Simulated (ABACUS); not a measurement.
Crystal: CoIr.

```
CELL_PARAMETERS angstrom
2.67464 0.00000 0.00000
-1.33732 2.31631 0.00000
0.00000 0.00000 4.10252
ATOMIC_POSITIONS crystal
Ir 0.66667 0.33333 0.50000
Co 0.00000 0.00000 0.00000
```

The cell comes from a database or a generator and needn't be the stable form of this composition.

| Item | Value |
| --- | --- |
| Program | ABACUS 3.10.1 |
| Task | single point |
| Functional | PBE |
| Potentials or basis | PseudoDojo NC SR 0.4.1 PBE standard |
| Cutoff | 1320 eV |
| Density cutoff | 5279 eV |
| Basis | plane waves |
| k mesh | 11 × 11 × 7 |
| Occupations | fermi-dirac, width 0.05 eV |
| Spin | collinear spin, ferromagnetic start |
| Starting moments | [0.6, 2.0] μB |

On this cell: pressure 6.0 GPa; largest force under 0.003 eV/Å; net moment 1.95 μB per cell; band gap on the k mesh none (metal or under the smearing width).

The same run follows on a disturbed copy (atoms moved at random, drawn with an rms of 0.05 Å):

```xyz
2
Lattice="2.6746 0.0000 0.0000 -1.3373 2.3163 0.0000 0.0000 0.0000 4.1025" Properties=species:S:1:pos:R:3 pbc="T T T"
Ir    1.3242    0.7746    2.0854
Co    0.0137    0.0357    0.0220
```

Problem. What does the disturbed cell give?

Solution. The energy (extrapolated to zero smearing) moves by +2.3 meV/atom; pressure 6.1 GPa; largest force 0.249 eV/Å; net moment 1.95 μB per cell; band gap on the k mesh none (metal or under the smearing width).

Forces on the atoms (eV/Å):
```
Ir   0.120  0.140 -0.168
Co  -0.120 -0.140  0.168
```

Stress tensor (GPa, compression positive):
```
 3.79  0.36 -0.05
 0.36  2.91 -0.06
-0.05 -0.06 11.72
```

Time and hardware: of two timed runs behind this (PBE single point; inputs of 2 atoms), the shorter took 42 s of wall time and the longer 3.7 min, on 4 MPI ranks of Intel Xeon Platinum 8488C (Sapphire Rapids). Launch command: `OMP_NUM_THREADS=1 mpirun -np 4 abacus > log`. The hosts were shared with other jobs.
